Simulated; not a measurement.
# CO2: a listed cell, distorted in several ways

Aim: see how energy, forces, stress and gap of CO2 answer to moves of single atoms, random distortions, further strains and shifts, distortions that keep the symmetry, other functionals. Nothing is relaxed unless a step says so.

Method: DFT PBE, scalar-relativistic, plane waves, PAW.

## 1. The structure to begin with

Symmetry: Cmce, No. 64, orthorhombic system. The conventional cell has a = 5.272 Å, b = 4.775 Å, c = 6.587 Å, α = 90.00°, β = 90.00°, γ = 90.00°. C (site symmetry 2/m) has 2 O at 1.17 Å as nearest neighbours. O (site symmetry m) has 1 C at 1.17 Å as nearest neighbours.

Structure file:

```cif
data_structure
_symmetry_space_group_name_H-M 'P 1'
_symmetry_Int_Tables_number 1
_cell_length_a 3.5563
_cell_length_b 3.5563
_cell_length_c 6.5872
_cell_angle_alpha 90.000
_cell_angle_beta 90.000
_cell_angle_gamma 84.335
_cell_volume 82.91
loop_
_atom_site_label
_atom_site_type_symbol
_atom_site_fract_x
_atom_site_fract_y
_atom_site_fract_z
_atom_site_occupancy
C1 C 0.00000 0.00000 0.00000 1
C2 C 0.50000 0.50000 0.50000 1
O1 O 0.80651 0.19349 0.89184 1
O2 O 0.19349 0.80651 0.10816 1
O3 O 0.69349 0.30651 0.39184 1
O4 O 0.30651 0.69349 0.60816 1
```

The structure comes from the Materials Project (structure only).

## 2. Reference: the cell as listed

input.yaml

```yaml
crystal:
  lattice:
    - [2.63591123, -2.38737812, 0.0]
    - [2.63591123, 2.38737812, 0.0]
    - [0.0, 0.0, 6.58717491]
  atoms:
    - { symbol: C, position: [0.0, 0.0, 0.0] }
    - { symbol: C, position: [0.5, 0.5, 0.5] }
    - { symbol: O, position: [0.80650857, 0.19349143, 0.89184339] }
    - { symbol: O, position: [0.19349143, 0.80650857, 0.10815661] }
    - { symbol: O, position: [0.69349143, 0.30650857, 0.39184339] }
    - { symbol: O, position: [0.30650857, 0.69349143, 0.60815661] }
basis:
  ecutwfc: 420
kpoints:
  mp_grid: { grid: [6, 6, 4] }
hamiltonian:
  xc: pbe
scf:
  occupations: { method: gaussian, width: 0.02 }
output:
  forces: true
  stress: true
  eigenvalues: true
  populations: true
```

What it wrote, shortened:

```text
Warning: RAYON_NUM_THREADS=1 ignored (pool sized by the plan → 1); use --threads N
[...]
Pseudopotentials: kind: paw
Pseudopotential: C, paw, valence charge 4, recommended cutoff 420 eV (normal), C.paw
Pseudopotential: O, paw, valence charge 6, recommended cutoff 420 eV (normal), O.paw
Functional definition: PBE
[...]
Crystal: 6 atoms, lattice volume = 82.905 Å³
Basis set: ecut = 420 eV, 1601 PW (Γ), exchange–correlation on 48×48×90 points (8 copies of the dense FFT grid, shifted against one another)
Bands: 22, of which v1, the nominal top of the filled ones, is band 16 counted from 1 (15 counted from 0)
Symmetry: 8 space group operations
Space group: Cmce (ITA 64), of the structure as read, at distance tolerance 4.4e-5 Å
k-points: 39 of 144
[...]
SCF iter   1: F=—  HF=-2769.686333 eV  |F-HF|=—  |Δ(HF+E_count)|=         —  Δρ=3.97e-3  dr2=4.27e-3  ethr=1.77e-3  ⟨swp⟩=6.4  Hψ=4193  notcnv=0
[...]
SCF iter   6: F=-2769.689978 eV  HF=-2769.689978 eV  |F-HF|=2.92e-9  |Δ(HF+E_count)|=   7.27e-7  Δρ=5.57e-6  dr2=7.61e-9  ethr=3.13e-10  ⟨swp⟩=7.6  Hψ=3687  notcnv=0
[...]
SCF converged after 6 iterations
Free energy (F): -2769.689978 eV
[...]
E sigma→0 (E₀):  -2769.689978 eV
Fermi energy:    1.874162 eV
[...]
--- Forces (eV/Å), atoms counted from 1 ---
  atom   1  C     -0.00000000     0.00000000     0.00000000
  atom   2  C      0.00000000     0.00000000     0.00000000
  atom   3  O      0.00000000     0.11641000    -0.08400177
  atom   4  O     -0.00000000    -0.11641000     0.08400177
  atom   5  O     -0.00000000    -0.11641000    -0.08400177
  atom   6  O     -0.00000000     0.11641000     0.08400177
[...]
--- Stress (GPa, compression-positive) ---
        2.349499       0.000000      -0.000000
        0.000000       3.055193       0.000000
       -0.000000       0.000000       2.576452
  P = ⅓ Tr σ = 2.6604 GPa (26.604 kbar)
--- Band table (eV; the first three rows and the last of 39) ---
  k-point 0: bands = ["-22.2280", "-22.0565", "-21.0416", "-20.9583", "-6.8043", "-6.7411", "-6.5038", "-5.5842", "-5.0037", "-4.9951", "-4.9690", "-4.9089", "-2.4063", "-2.3613", "-2.0495", "-2.0012", "5.1919", "5.6953", "6.2351", "6.3656", "7.2477", "8.1188"]
[...]
--- Löwdin populations: 6 sites ---
  site symbol       q [e]
     0      C      3.2299
     1      C      3.2299
     2      O      6.2731
     3      O      6.2731
     4      O      6.2731
     5      O      6.2731
  spilling = 0.013989 (of n_electrons = 32.000000)
```

It took 3.4 s on 1 thread of an Arm CPU, shared host; peak memory 0.32 GiB.

Per atom:

| atom | Löwdin electrons |
| --- | --- |
| C1 | 3.23 |
| C2 | 3.23 |
| O3 | 6.27 |
| O4 | 6.27 |
| O5 | 6.27 |
| O6 | 6.27 |

The Löwdin counts miss 0.45 of the 32 electrons, which the atomic orbitals do not span, so they are no charges.

## 3. A single atom displaced

What differs from the listed cell: atom 5 (O) moved by 0.23 Å.

input.yaml, as its differences from that of step 2:

```diff
@@ -10,3 +10,3 @@
     - { symbol: O, position: [0.19349143, 0.80650857, 0.10815661] }
-    - { symbol: O, position: [0.69349143, 0.30650857, 0.39184339] }
+    - { symbol: O, position: [0.6463686056, 0.3536313944, 0.39184339] }
     - { symbol: O, position: [0.30650857, 0.69349143, 0.60815661] }
@@ -24,2 +24 @@
   eigenvalues: true
-  populations: true
```

What it wrote, shortened:

```text
Warning: RAYON_NUM_THREADS=1 ignored (pool sized by the plan → 1); use --threads N
[...]
[... 4 set-up lines as earlier in the session ...]
[...]
Crystal: 6 atoms, lattice volume = 82.905 Å³
Basis set: ecut = 420 eV, 1601 PW (Γ), exchange–correlation on 48×48×90 points (8 copies of the dense FFT grid, shifted against one another)
Bands: 22, of which v1, the nominal top of the filled ones, is band 16 counted from 1 (15 counted from 0)
Symmetry: 2 space group operations
Space group: Cm (ITA 8), of the structure as read, at distance tolerance 4.4e-5 Å
k-points: 47 of 144 (time reversal used)
[...]
SCF iter   1: F=—  HF=-2767.546082 eV  |F-HF|=—  |Δ(HF+E_count)|=         —  Δρ=6.72e-3  dr2=1.96e-2  ethr=1.77e-3  ⟨swp⟩=6.4  Hψ=5320  notcnv=0
[...]
SCF iter   8: F=-2767.549069 eV  HF=-2767.549069 eV  |F-HF|=7.38e-9  |Δ(HF+E_count)|=   1.00e-7  Δρ=9.68e-6  dr2=2.47e-8  ethr=3.13e-10  ⟨swp⟩=6.3  Hψ=4625  notcnv=0
[...]
SCF converged after 8 iterations
Free energy (F): -2767.549069 eV
[...]
E sigma→0 (E₀):  -2767.549069 eV
Fermi energy:    1.919775 eV
[...]
--- Forces (eV/Å), atoms counted from 1 ---
  atom   1  C      0.00000000     0.12569111    -0.23214081
  atom   2  C      0.00000000    20.34594715    19.28611733
  atom   3  O      0.00000000     0.04581714     0.00690754
  atom   4  O      0.00000000    -0.14143352     0.20768603
  atom   5  O      0.00000000   -21.61584008   -20.86016952
  atom   6  O      0.00000000     1.23986549     1.59157946
[...]
--- Stress (GPa, compression-positive) ---
        1.908680       0.000000       0.000000
        0.000000      33.707250      30.787705
        0.000000      30.787798      33.033693
  P = ⅓ Tr σ = 22.8832 GPa (228.832 kbar)
--- Band table (eV; the first three rows and the last of 47) ---
[... band rows left out ...]
[...]
```

It took 6.8 s on 1 thread of an Arm CPU, shared host; peak memory 0.35 GiB.

Sizes of the forces (eV/Å): C1 0.26, C2 28.03, O3 0.05, O4 0.25, O5 30.04, O6 2.02.

## 4. A distortion that keeps the symmetry

The change: strain xx, yy, zz, yz, xz, xy = +2.0, +6.7, -0.6, +0.0, +0.0, +0.0 %; atoms moved by 0.03 Å root mean square, at most 0.04 Å.

input.yaml

```yaml
crystal:
  lattice:
    - [2.6897628964, -2.5474995705, 0.0]
    - [2.6897628964, 2.5474995705, 0.0]
    - [0.0, 0.0, 6.5456757081]
  atoms:
    - { symbol: C, position: [0.0, 0.0, 0.0] }
    - { symbol: C, position: [0.5, 0.5, 0.5] }
    - { symbol: O, position: [0.8072451492, 0.1927548508, 0.897395639] }
    - { symbol: O, position: [0.1927548508, 0.8072451492, 0.102604361] }
    - { symbol: O, position: [0.6927548508, 0.3072451492, 0.397395639] }
    - { symbol: O, position: [0.3072451492, 0.6927548508, 0.602604361] }
basis:
  ecutwfc: 420
kpoints:
  mp_grid: { grid: [6, 6, 4] }
hamiltonian:
  xc: pbe
scf:
  occupations: { method: gaussian, width: 0.02 }
output:
  forces: true
  stress: true
  eigenvalues: true
```

What it wrote, shortened:

```text
Warning: RAYON_NUM_THREADS=1 ignored (pool sized by the plan → 1); use --threads N
[...]
[... 4 set-up lines as earlier in the session ...]
[...]
Crystal: 6 atoms, lattice volume = 89.704 Å³
Basis set: ecut = 420 eV, 1757 PW (Γ), exchange–correlation on 50×50×90 points (8 copies of the dense FFT grid, shifted against one another)
Bands: 22, of which v1, the nominal top of the filled ones, is band 16 counted from 1 (15 counted from 0)
[... 1 set-up line as earlier in the session ...]
Space group: Cmce (ITA 64), of the structure as read, at distance tolerance 4.5e-5 Å
k-points: 39 of 144
[...]
SCF iter   1: F=—  HF=-2769.667006 eV  |F-HF|=—  |Δ(HF+E_count)|=         —  Δρ=3.92e-3  dr2=4.09e-3  ethr=1.77e-3  ⟨swp⟩=6.3  Hψ=4141  notcnv=0
[...]
SCF iter   6: F=-2769.670043 eV  HF=-2769.670043 eV  |F-HF|=9.91e-10  |Δ(HF+E_count)|=   4.22e-7  Δρ=2.92e-6  dr2=3.24e-9  ethr=3.13e-10  ⟨swp⟩=6.3  Hψ=3511  notcnv=0
[...]
SCF converged after 6 iterations
Free energy (F): -2769.670043 eV
[...]
E sigma→0 (E₀):  -2769.670043 eV
Fermi energy:    1.221744 eV
[...]
--- Forces (eV/Å), atoms counted from 1 ---
  atom   1  C     -0.00000000    -0.00000000     0.00000000
  atom   2  C      0.00000000    -0.00000000    -0.00000000
  atom   3  O      0.00000000    -1.69272025     1.11729744
  atom   4  O     -0.00000000     1.69272025    -1.11729744
  atom   5  O     -0.00000000     1.69272025     1.11729744
  atom   6  O      0.00000000    -1.69272025    -1.11729744
[...]
--- Stress (GPa, compression-positive) ---
        1.836326       0.000000       0.000000
        0.000000     -10.726492       0.000000
        0.000000       0.000000      -4.013106
  P = ⅓ Tr σ = -4.3011 GPa (-43.011 kbar)
--- Band table (eV; the first three rows and the last of 39) ---
[... band rows left out ...]
[...]
```

Run time: 3.3 s. Hardware: 1 thread of an Arm CPU, shared host; peak memory 0.33 GiB.

## 5. Random moves and strain, cell strained

Against the listed cell: strain xx, yy, zz, yz, xz, xy = -3.0, -3.0, -2.5, -0.4, +0.5, +0.2 %; atoms moved by 0.03 Å root mean square, at most 0.04 Å.

input.yaml

```yaml
crystal:
  lattice:
    - [2.5507222781, -2.3112175852, 0.0237078937]
    - [2.5604150333, 2.3219193848, 0.0026512186]
    - [0.0329358746, -0.0290494414, 6.4223637938]
  atoms:
    - { symbol: C, position: [0.0041513388, -0.0046407331, 0.0003658625] }
    - { symbol: C, position: [0.5016089712, 0.5010770069, 0.4991407546] }
    - { symbol: O, position: [0.8135352703, 0.1907668472, 0.8958101892] }
    - { symbol: O, position: [0.1968183646, 0.8060573013, 0.1038877086] }
    - { symbol: O, position: [0.6839450309, 0.3062443201, 0.394281461] }
    - { symbol: O, position: [0.2999450154, 0.7004950601, 0.6065125061] }
basis:
  ecutwfc: 420
kpoints:
  mp_grid: { grid: [6, 6, 4] }
hamiltonian:
  xc: pbe
scf:
  occupations: { method: gaussian, width: 0.02 }
output:
  forces: true
  stress: true
  eigenvalues: true
```

What it wrote:

```text
Warning: RAYON_NUM_THREADS=1 ignored (pool sized by the plan → 1); use --threads N
Engine: dft, aarch64-unknown-linux-gnu
[... 4 set-up lines as earlier in the session ...]
  parameter kappa = 0.804
  parameter beta = 0.06672455060314922
  exchange = pbe_x(kappa = kappa, mu = beta*pi^2/3)
  correlation = pbe_c(beta = beta)
Crystal: 6 atoms, lattice volume = 76.039 Å³
Basis set: ecut = 420 eV, 1503 PW (Γ), exchange–correlation on 48×48×90 points (8 copies of the dense FFT grid, shifted against one another)
Bands: 22, of which v1, the nominal top of the filled ones, is band 16 counted from 1 (15 counted from 0)
Symmetry: 1 space group operations
Space group: P1 (ITA 1), of the structure as read, at distance tolerance 4.2e-5 Å
k-points: 76 of 144 (time reversal used)
Non-local potential: C, projectors of the file, l = 0: 2, l = 1: 2, l = 2: 1
Non-local potential: O, projectors of the file, l = 0: 2, l = 1: 2, l = 2: 1
PAW form: soft (Blöchl's): semilocal exchange-correlation on the pseudo side does not see the compensation charge
PAW one-centre angular grid: C, 110 points (default); XC on 64 Gauss nodes
PAW one-centre angular grid: O, 110 points (default); XC on 64 Gauss nodes
Initial density: superposition of atomic densities (neutral atoms: chi_scale 0, normalization atom), corrected by the library's trained network
Initial wavefunctions: pseudopotential atomic-orbital guess
Functional: x = pbe(κ = 0.804, μ = 0.2195149727645171), c = pbe(β = 0.06672455060314922)
SCF iter   1: F=—  HF=-2768.979382 eV  |F-HF|=—  |Δ(HF+E_count)|=         —  Δρ=4.95e-3  dr2=7.79e-3  ethr=1.77e-3  ⟨swp⟩=6.3  Hψ=8437  notcnv=0
preconditioner: auto → none  [insulator: Δε(μ)=7.082 eV  Ē_g=17.064 eV  σ=0.020 eV  W_gap=1.00  n_scr=16 (ndim 8)  ℏωp=24.1 eV  f_vac=0.109  D(μ)=0.00/eV (n_scr^D=0)  ε∞_Penn≈3.0]
SCF iter   2: F=—  HF=-2768.982395 eV  |F-HF|=—  |Δ(HF+E_count)|=   3.01e-3  Δρ=2.60e-3  dr2=2.68e-3  ethr=2.44e-5  ⟨swp⟩=2.0  Hψ=3682  notcnv=0  defer=121
SCF iter   3: F=—  HF=-2768.982953 eV  |F-HF|=—  |Δ(HF+E_count)|=   5.59e-4  Δρ=1.38e-3  dr2=8.15e-4  ethr=8.37e-6  ⟨swp⟩=2.0  Hψ=2950  notcnv=0  defer=45
automatic band count: iteration 3 solves 21 bands in place of 22: the levels show a gap, and the empty bands left out lie too high to hold charge; the band table lists the bands solved (type scf.n_extra_bands for more)
SCF iter   4: F=—  HF=-2768.983374 eV  |F-HF|=—  |Δ(HF+E_count)|=   4.20e-4  Δρ=8.17e-4  dr2=2.97e-4  ethr=2.55e-6  ⟨swp⟩=2.8  Hψ=2823  notcnv=0  defer=45
SCF iter   5: F=—  HF=-2768.983463 eV  |F-HF|=—  |Δ(HF+E_count)|=   8.97e-5  Δρ=2.38e-4  dr2=1.74e-5  ethr=9.27e-7  ⟨swp⟩=2.4  Hψ=2732  notcnv=0  defer=45
SCF iter   6: F=—  HF=-2768.983632 eV  |F-HF|=—  |Δ(HF+E_count)|=   1.68e-4  Δρ=5.75e-5  dr2=1.55e-6  ethr=5.45e-8  ⟨swp⟩=2.2  Hψ=2875  notcnv=0  defer=45
SCF iter   7: F=—  HF=-2768.983632 eV  |F-HF|=—  |Δ(HF+E_count)|=   6.84e-7  Δρ=2.09e-5  dr2=1.42e-7  ethr=4.84e-9  ⟨swp⟩=2.2  Hψ=2686  notcnv=0  defer=45
SCF iter   8: F=-2768.983632 eV  HF=-2768.983632 eV  |F-HF|=1.18e-8  |Δ(HF+E_count)|=   3.90e-8  Δρ=7.38e-6  dr2=9.98e-9  ethr=3.13e-10  ⟨swp⟩=6.7  Hψ=6350  notcnv=0
SCF 1 converged in 8 iterations: F = -2768.983632 eV  dr2 = 9.98e-9
SCF converged after 8 iterations
Free energy (F): -2768.983632 eV
Harris-Foulkes:  -2768.983632 eV  (|F-HF|=1.18e-8)
Internal energy: -2768.983632 eV  (E = F + TS)
E sigma→0 (E₀):  -2768.983632 eV
Fermi energy:    2.729636 eV
--- Per-component energies (eV) ---
  E_band       = -272.296462
  E_kinetic    = 884.010423
  E_local      = -2290.414323  (includes V_loc(G=0)·N_el)
  E_nonlocal   = 254.941742
  E_hartree    = 763.936660
  E_xc         = -385.339352
  E_vxc        = -487.117544  (∫ρ·V_xc dr)
  E_paw        = -835.138272  (= ΣΔE_a)
  E_vpaw       = -161.600822  (= ΣTr[D̂ρ^β])
  E_aug_tail   = 0.010053  (compensation charges beyond the density's cutoff)
  E_ewald      = -1160.990563
  E_smearing   = -0.000000  (= −TS)
  E_closure    = 0.000000  (closes the sum)
  Σ components = -2768.983632   (vs F -2768.983632, Δ=0.00e0)
--- Forces (eV/Å), atoms counted from 1 ---
  atom   1  C      0.05059403     1.19898444    -0.95265628
  atom   2  C     -0.00395136     4.98247838     3.75100768
  atom   3  O     -0.02377944     4.33209721    -3.24460508
  atom   4  O     -0.03136358    -5.50410910     4.20006605
  atom   5  O     -0.10422002    -6.70332150    -5.09697631
  atom   6  O      0.11271891     1.69387422     1.34315538
  max |Σ_I F_I| component: 8.58e-6 eV/Å
--- Stress (GPa, compression-positive) ---
        3.664112       0.517253       0.277756
        0.517248      37.428457      -1.827509
        0.277751      -1.827488      22.614038
  P = ⅓ Tr σ = 21.2355 GPa (212.355 kbar)
--- Band table (eV; the first three rows and the last of 76) ---
  k-point 0: bands = ["-22.3500", "-22.1335", "-21.0016", "-20.7312", "-6.3294", "-6.0807", "-5.9387", "-5.1418", "-4.8142", "-4.7109", "-4.6207", "-4.5581", "-1.9267", "-1.8451", "-1.5395", "-1.4731", "6.2778", "6.9178", "7.5785", "7.6737", "8.7768"]
  k-point 1: bands = ["-22.3341", "-22.1525", "-20.9985", "-20.7312", "-6.3829", "-6.1737", "-5.6974", "-5.0287", "-4.8033", "-4.7964", "-4.7254", "-4.6206", "-1.8723", "-1.7863", "-1.5952", "-1.5160", "6.5411", "7.0342", "7.5435", "7.7770", "8.4736"]
  k-point 2: bands = ["-22.3142", "-22.1756", "-20.9954", "-20.7313", "-6.3947", "-6.2654", "-5.2882", "-5.1941", "-4.8319", "-4.7772", "-4.7688", "-4.7429", "-1.7619", "-1.7139", "-1.6672", "-1.6143", "7.0643", "7.2841", "7.4552", "7.5113", "8.1693"]
  k-point 75: bands = ["-22.1041", "-21.9202", "-21.0932", "-20.7768", "-6.5298", "-6.4326", "-6.2072", "-6.1622", "-5.3245", "-5.2947", "-5.0452", "-5.0101", "-1.5984", "-1.5862", "-1.1916", "-1.1095", "8.2589", "8.4433", "8.8741", "9.0854", "11.3009"]
```

Wall time 9.6 s (1 thread of an Arm CPU, shared host); peak memory 0.38 GiB.

Sizes of the forces (eV/Å): C1 1.53, C2 6.24, O3 5.41, O4 6.92, O5 8.42, O6 2.16.

[end of part 1 of 2]
